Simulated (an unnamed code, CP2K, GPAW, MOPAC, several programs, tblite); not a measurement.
# SrO from cheap methods to r2SCAN, part 2 of 2

SrO is computed with 11 methods, from the cheapest up to r2SCAN.

Several programs; a static lattice, no spin polarisation.

## (6) PBE/SZV (small basis, CP2K 2026.2)

The COD entry's cell or inner coordinates are ideal or old and differ from later refinements, so a difference from it is no clean test against experiment.

Contents of run.inp:

```
&GLOBAL
 PROJECT run
 RUN_TYPE ENERGY_FORCE
 PRINT_LEVEL LOW
&END GLOBAL
&FORCE_EVAL
 METHOD QS
 STRESS_TENSOR ANALYTICAL
 &DFT
  BASIS_SET_FILE_NAME BASIS_MOLOPT
  POTENTIAL_FILE_NAME GTH_POTENTIALS
  &QS
   EXTRAPOLATION USE_GUESS
  &END QS
  &MGRID
   CUTOFF 500
   REL_CUTOFF 50
  &END MGRID
  &XC
   &XC_FUNCTIONAL PBE
   &END XC_FUNCTIONAL
  &END XC
  &KPOINTS
   SCHEME MONKHORST-PACK 5 5 5
   SYMMETRY F
   FULL_GRID F
  &END KPOINTS
  &SCF
   ADDED_MOS 8
   EPS_SCF 1e-6
   MAX_SCF 80
   &DIAGONALIZATION
   &END DIAGONALIZATION
   &MIXING
    METHOD BROYDEN_MIXING
    ALPHA 0.3
   &END MIXING
   &SMEAR
    METHOD FERMI_DIRAC
    ELECTRONIC_TEMPERATURE [K] 232
   &END SMEAR
   &PRINT
    &ITERATION_INFO
    &END ITERATION_INFO
   &END PRINT
  &END SCF
  &PRINT
   &BAND_STRUCTURE
    FILE_NAME bands.bs
    ADDED_MOS 6
    &KPOINT_SET
     UNITS B_VECTOR
     SPECIAL_POINT 0.00000000 0.00000000 0.00000000
     NPOINTS 0
    &END KPOINT_SET
    &KPOINT_SET
     UNITS B_VECTOR
     SPECIAL_POINT 0.50000000 0.00000000 0.50000000
     NPOINTS 0
    &END KPOINT_SET
    &KPOINT_SET
     UNITS B_VECTOR
     SPECIAL_POINT 0.62500000 0.25000000 0.62500000
     NPOINTS 0
    &END KPOINT_SET
    &KPOINT_SET
     UNITS B_VECTOR
     SPECIAL_POINT 0.37500000 0.37500000 0.75000000
     NPOINTS 0
    &END KPOINT_SET
    &KPOINT_SET
     UNITS B_VECTOR
     SPECIAL_POINT 0.50000000 0.50000000 0.50000000
     NPOINTS 0
    &END KPOINT_SET
    &KPOINT_SET
     UNITS B_VECTOR
     SPECIAL_POINT 0.50000000 0.25000000 0.75000000
     NPOINTS 0
    &END KPOINT_SET
    &KPOINT_SET
     UNITS B_VECTOR
     SPECIAL_POINT 0.00000000 0.50000000 0.50000000
     NPOINTS 0
    &END KPOINT_SET
    &KPOINT_SET
     UNITS B_VECTOR
     SPECIAL_POINT 0.25000000 0.00000000 0.00000000
     NPOINTS 0
    &END KPOINT_SET
    &KPOINT_SET
     UNITS B_VECTOR
     SPECIAL_POINT 0.00000000 0.25000000 0.00000000
     NPOINTS 0
    &END KPOINT_SET
    &KPOINT_SET
     UNITS B_VECTOR
     SPECIAL_POINT 0.00000000 0.00000000 0.25000000
     NPOINTS 0
    &END KPOINT_SET
    &KPOINT_SET
     UNITS B_VECTOR
     SPECIAL_POINT 0.25000000 0.25000000 0.00000000
     NPOINTS 0
    &END KPOINT_SET
    &KPOINT_SET
     UNITS B_VECTOR
     SPECIAL_POINT 0.25000000 0.00000000 0.25000000
     NPOINTS 0
    &END KPOINT_SET
    &KPOINT_SET
     UNITS B_VECTOR
     SPECIAL_POINT 0.00000000 0.25000000 0.25000000
     NPOINTS 0
    &END KPOINT_SET
    &KPOINT_SET
     UNITS B_VECTOR
     SPECIAL_POINT 0.25000000 0.25000000 0.25000000
     NPOINTS 0
    &END KPOINT_SET
   &END BAND_STRUCTURE
  &END PRINT
 &END DFT
 &SUBSYS
  &CELL
   A 3.64851927 0.00000000 0.00000000
   B 1.82425963 3.15971037 0.00000000
   C 1.82425963 1.05323679 2.97900351
  &END CELL
  &COORD
   SCALED
   Sr 0.50000000 0.50000000 0.50000000
   O -0.00000000 0.00000000 0.00000000
  &END COORD
  &KIND Sr
   BASIS_SET SZV-MOLOPT-SR-GTH
   POTENTIAL GTH-PBE
  &END KIND
  &KIND O
   BASIS_SET SZV-MOLOPT-SR-GTH
   POTENTIAL GTH-PBE
  &END KIND
 &END SUBSYS
 &PRINT
  &STRESS_TENSOR
  &END STRESS_TENSOR
  &FORCES
  &END FORCES
 &END PRINT
&END FORCE_EVAL
```

The run is started by

```console
cp2k.psmp -i run.inp
```

Standard output, cut to the lines that bear on the results:

```text
CP2K| version string:                                       CP2K version 2026.2
[...]
                             - Atoms:                                          2
[...]
                             - Spherical basis functions:                      9
[...]
 Number of electrons:                                                         16
[...]
     1 NoMix/Diag. 0.30E+00     1.90424172       -47.0847997621 -4.71E+01
[...]
    10 Broy./Diag. 0.30E+00     0.00000047       -46.6233725561  5.89E-05
  *** SCF run converged in    10 steps ***
[...]
  Overlap energy of the core charge distribution:               0.00000000000000
  Self energy of the core charge distribution:               -100.29595536522349
  Core Hamiltonian energy:                                     26.74531145481208
  Hartree energy:                                              35.19498063836865
  Exchange-correlation energy:                                 -8.26770897056896
  Electronic entropic energy:                                  -0.00000031346228
  Fermi energy:                                                 0.43956972776683
  Total energy:                                               -46.62337255609540
  Total energy (extrapolated to T->0):                        -46.62337239936426
[...]
 ENERGY| Total FORCE_EVAL ( QS ) energy [hartree]            -46.623368885644588
 FORCES| Atomic forces [hartree/bohr]
 FORCES|   Atom     x               y               z               |f|
 FORCES|      1 -9.17846998E-15  3.82398550E-15 -3.89982259E-14   4.02458544E-14
 FORCES|      2 -1.04111098E-14 -1.16030010E-14 -1.38005572E-14   2.08200917E-14
 FORCES| Sum    -1.95895798E-14 -7.77901550E-15 -5.27987831E-14
 FORCES| Total atomic force                                       5.68504724E-14
 STRESS| Analytical stress tensor [bar]
 STRESS|                        x                   y                   z
 STRESS|      x        2.56710546598E+05   1.33557431828E+01   9.44393731839E+00
 STRESS|      y        1.33557431828E+01   2.56681167255E+05   5.40534469919E+00
 STRESS|      z        9.44393731839E+00   5.40534469919E+00   2.56678938171E+05
 STRESS| 1/3 Trace                                             2.56690217342E+05
 STRESS| Determinant                                           1.69132842990E+16
[...]
```

Gap 0.28 eV; pressure 25.7 GPa.

Further single points at scaled volumes (the reference cell, shape and fractional coordinates held; logs not shown):

| volume (Å³/atom) | energy (meV/atom, from the lowest) |
| --- | --- |
| 15.11 | 709.0 |
| 16.14 | 434.8 |
| 17.17 | 237.8 |
| 18.20 | 97.7 |
| 19.23 | 0.0 |

The lowest point lies at the end of the range, so no fit is made.

## (7) PBE (plane waves, the unnamed code)

Contents of input.yaml:

```yaml
crystal:
  lattice:
    - [0.0, 2.5798927168, 2.5798927168]
    - [2.5798927168, 0.0, 2.5798927168]
    - [2.5798927168, 2.5798927168, 0.0]
  atoms:
    - { symbol: Sr, position: [0.5, 0.5, 0.5] }
    - { symbol: O, position: [0.0, 0.0, 0.0] }
kpoints:
  mp_grid: { grid: [8, 8, 8] }
  band_path:
    path:
      - [0.0, 0.0, 0.0]
      - [0.5, 0.0, 0.5]
      - [0.625, 0.25, 0.625]
      - [0.375, 0.375, 0.75]
      - [0.5, 0.5, 0.5]
      - [0.5, 0.25, 0.75]
      - [0.0, 0.5, 0.5]
    npoints: 1
hamiltonian:
  xc: pbe
scf:
  occupations: { method: fixed }
  n_extra_bands: 4
output:
  forces: true
  stress: true
  eigenvalues: true
```

The run is started by

```console
dft run input.yaml --threads 2 --pin off --max-ram 2764MiB --backend cpu --events-out ev --progress --plain --runs-dir out
```

Standard output, cut to the lines that bear on the results:

```text
Warning: RAYON_NUM_THREADS=2 ignored (pool sized by the plan → 2); use --threads N
scf.n_extra_bands = 4 over 8 filled bands (N_el = 16.0): the run solves 12 bands
[...]
Pseudopotentials: kind: paw
Pseudopotential: Sr, paw, valence charge 10, recommended cutoff 420 eV (normal), Sr.paw
Pseudopotential: O, paw, valence charge 6, recommended cutoff 420 eV (normal), O.paw
Functional definition: PBE
[...]
Crystal: 2 atoms, lattice volume = 34.343 Å³
Basis set: ecut = 420 eV, 645 PW (Γ), exchange–correlation on 50×50×50 points (8 copies of the dense FFT grid, shifted against one another)
Bands: 12, of which v1, the nominal top of the filled ones, is band 8 counted from 1 (7 counted from 0)
Symmetry: 48 space group operations
Space group: Fm-3m (ITA 225), of the structure as read, at distance tolerance 3.3e-5 Å
k-points: 29 of 512
[...]
SCF iter   1: F=—  HF=-4114.624381 eV  |F-HF|=—  |Δ(HF+E_count)|=         —  Δρ=3.74e-4  dr2=6.47e-6  ethr=1.77e-3  ⟨swp⟩=5.9  Hψ=2249  notcnv=0  defer=50
[...]
SCF iter   6: F=-4114.624809 eV  HF=-4114.624809 eV  |F-HF|=3.02e-8  |Δ(HF+E_count)|=   1.96e-9  Δρ=1.07e-5  dr2=3.72e-8  ethr=6.25e-10  ⟨swp⟩=10.1  Hψ=2065  notcnv=0
[...]
NSCF: frozen V_eff on 7 k-points
SCF converged after 6 iterations
Free energy (F): -4114.624809 eV
[...]
E sigma→0 (E₀):  -4114.624809 eV
Fermi energy:    7.824699 eV
[...]
--- Forces (eV/Å), atoms counted from 1 ---
  atom   1  Sr     0.00000000     0.00000000     0.00000000
  atom   2  O     -0.00000000     0.00000000    -0.00000000
[...]
--- Stress (GPa, compression-positive) ---
        1.807406      -0.000000      -0.000000
        0.000000       1.807406       0.000000
       -0.000000       0.000000       1.807406
  P = ⅓ Tr σ = 1.8074 GPa (18.074 kbar)
--- Band table (eV; the first three rows and the last of 29) ---
  k-point 0: bands = ["-24.5194", "-7.2254", "-6.1690", "-6.1690", "-6.1690", "7.8247", "7.8247", "7.8247", "11.7576", "14.0610", "14.0610", "14.0610"]
[...]
```

It took 1.2 s on 2 threads of Arm Neoverse N1, shared host; peak memory 0.25 GiB.

Gap 3.32 eV; pressure 1.8 GPa.

An earlier relaxation at this level, not shown, gives 17.52 Å³ an atom.

Further single points at scaled volumes (its own cell, shape and fractional coordinates held; logs not shown):

| volume (Å³/atom) | energy (meV/atom, from the lowest) |
| --- | --- |
| 16.47 | 18.7 |
| 17.00 | 4.4 |
| 17.52 | 0.0 |
| 18.05 | 3.9 |
| 18.57 | 14.8 |

A third-order Birch-Murnaghan fit gives V₀ = 17.52 Å³ an atom and B₀ = 84 GPa, with shape and fractional coordinates held.

## (8) r2SCAN (plane waves, the unnamed code)

input.yaml, as its differences from that of step 7:

```diff
@@ -21,3 +21,3 @@
 hamiltonian:
-  xc: pbe
+  xc: r2scan
 scf:
```

The run is started by

```console
dft run input.yaml --threads 2 --pin off --max-ram 2764MiB --backend cpu --events-out ev --progress --plain --runs-dir out
```

Standard output, cut to the lines that bear on the results:

```text
Warning: RAYON_NUM_THREADS=2 ignored (pool sized by the plan → 2); use --threads N
scf.n_extra_bands = 4 over 8 filled bands (N_el = 16.0): the run solves 12 bands
[...]
[... 1 set-up line as earlier in the session ...]
Pseudopotential: Sr, paw, valence charge 10, recommended cutoff 500 eV (meta_gga), Sr.paw
Pseudopotential: O, paw, valence charge 6, recommended cutoff 500 eV (meta_gga), O.paw
Functional definition: r2SCAN
[...]
Crystal: 2 atoms, lattice volume = 34.343 Å³
Basis set: ecut = 500 eV, 893 PW (Γ), exchange–correlation on 108×108×108 points (64 copies of the dense FFT grid, shifted against one another)
Bands: 12, of which v1, the nominal top of the filled ones, is band 8 counted from 1 (7 counted from 0)
[... 2 set-up lines as earlier in the session ...]
k-points: 29 of 512
[...]
SCF iter   1: F=—  HF=-4126.975836 eV  |F-HF|=—  |Δ(HF+E_count)|=         —  Δρ=8.32e-3  dr2=3.20e-2  dr2_τ=5.58e-2  ethr=1.77e-3  ⟨swp⟩=5.8  Hψ=2210  notcnv=0  defer=49
[...]
SCF iter   7: F=-4127.055325 eV  HF=-4127.055325 eV  |F-HF|=8.57e-9  |Δ(HF+E_count)|=   1.23e-8  Δρ=5.60e-6  dr2=1.09e-8  dr2_τ=3.15e-10  ethr=6.25e-10  ⟨swp⟩=8.8  Hψ=2161  notcnv=0
[...]
NSCF: frozen V_eff on 7 k-points
SCF converged after 7 iterations
Free energy (F): -4127.055325 eV
[...]
E sigma→0 (E₀):  -4127.055325 eV
Fermi energy:    7.495199 eV
[...]
--- Forces (eV/Å), atoms counted from 1 ---
  atom   1  Sr     0.00000000    -0.00000000     0.00000000
  atom   2  O     -0.00000000     0.00000000     0.00000000
[...]
--- Stress (GPa, compression-positive) ---
        0.002712       0.000000      -0.000000
        0.000000       0.002712      -0.000000
       -0.000000      -0.000000       0.002712
  P = ⅓ Tr σ = 0.0027 GPa (0.027 kbar)
--- Band table (eV; the first three rows and the last of 29) ---
  k-point 0: bands = ["-25.8804", "-8.4990", "-6.9117", "-6.9117", "-6.9117", "7.4952", "7.4952", "7.4952", "12.0849", "14.3103", "14.3103", "14.3103"]
[...]
```

Run time: 2.9 s. Hardware: 2 threads of Arm Neoverse N1, shared host; peak memory 0.35 GiB.

Gap 3.80 eV; pressure 0.0 GPa.

An earlier relaxation at this level, not shown, gives 17.17 Å³ an atom.

Further single points at scaled volumes (its own cell, shape and fractional coordinates held; logs not shown):

| volume (Å³/atom) | energy (meV/atom, from the lowest) |
| --- | --- |
| 16.14 | 20.2 |
| 16.66 | 4.8 |
| 17.17 | 0.0 |
| 17.69 | 4.3 |
| 18.20 | 16.2 |

A third-order Birch-Murnaghan fit gives V₀ = 17.17 Å³ an atom and B₀ = 94 GPa, with shape and fractional coordinates held.

## (9) All methods side by side

Run the same way but not shown above: PM6, PM7, coarse PBE, GLLB-SC.

Gap and time are those of the single point on the reference cell; the volume comes from each method's relaxation, or else from its energy curve; the modulus is at fixed shape. Times are rough (shared host). GLLB-SC's gap includes its derivative discontinuity.

| method | kind | gap (eV) | volume (Å³/atom) | B₀ (GPa) | atoms computed | CPU time |
| --- | --- | --- | --- | --- | --- | --- |
| PM6 | semi-empirical | 3.11 | – | – | 64 | – |
| PM7 | semi-empirical | 7.49 | – | – | 64 | – |
| GFN1-xTB (tblite) | tight binding | – | – | – | 64 | – |
| GFN2-xTB (tblite) | tight binding | 0.00 | – | – | 64 | – |
| PBE/DZVP | small basis | 3.41 | 17.72 | 85 | 2 | – |
| PBE/single-zeta | small basis | 2.98 | – | – | 2 | – |
| PBE/SZV | small basis | 0.28 | – | – | 2 | – |
| coarse PBE | low cutoff and mesh | 3.38 | – | – | 2 | 0.83 s |
| GLLB-SC | model potential | 6.87 | – | – | 2 | – |
| PBE | plane waves | 3.32 | 17.52 | 84 | 2 | 2 s |
| r2SCAN | plane waves | 3.80 | 17.17 | 94 | 2 | 5.3 s |

## (10) What came out

The summary covers parts 1 to 2.

| quantity | value |
| --- | --- |
| r2SCAN | gap 3.80 eV, 17.17 Å³/atom, B₀ 94 GPa |
| gap: nearest and farthest of the other methods | PBE/DZVP (-0.39 eV), GFN2-xTB (tblite) (-3.80 eV) |

For the gap, of the 8 methods compared (full PBE left aside), PBE/DZVP comes nearest to r2SCAN and GFN2-xTB (tblite) is farthest. A minimal basis or a coarse cutoff and mesh shifts results by its own error, so closeness to r2SCAN can be chance. Cluster runs see only the k-points that fold onto the zone centre, so their gaps can miss the band edges. GLLB-SC is compared with its derivative discontinuity added. GFN1-xTB (tblite) ended in an unphysical state and is left out of the comparison. No volume is given for PM6, PM7, GFN2-xTB (tblite), PBE/single-zeta, PBE/SZV, coarse PBE, which can hide a larger miss. GFN2-xTB (tblite) disagrees with r2SCAN even on whether there is a gap. r2SCAN is a yardstick, not the truth: it usually gives gaps below the measured ones.
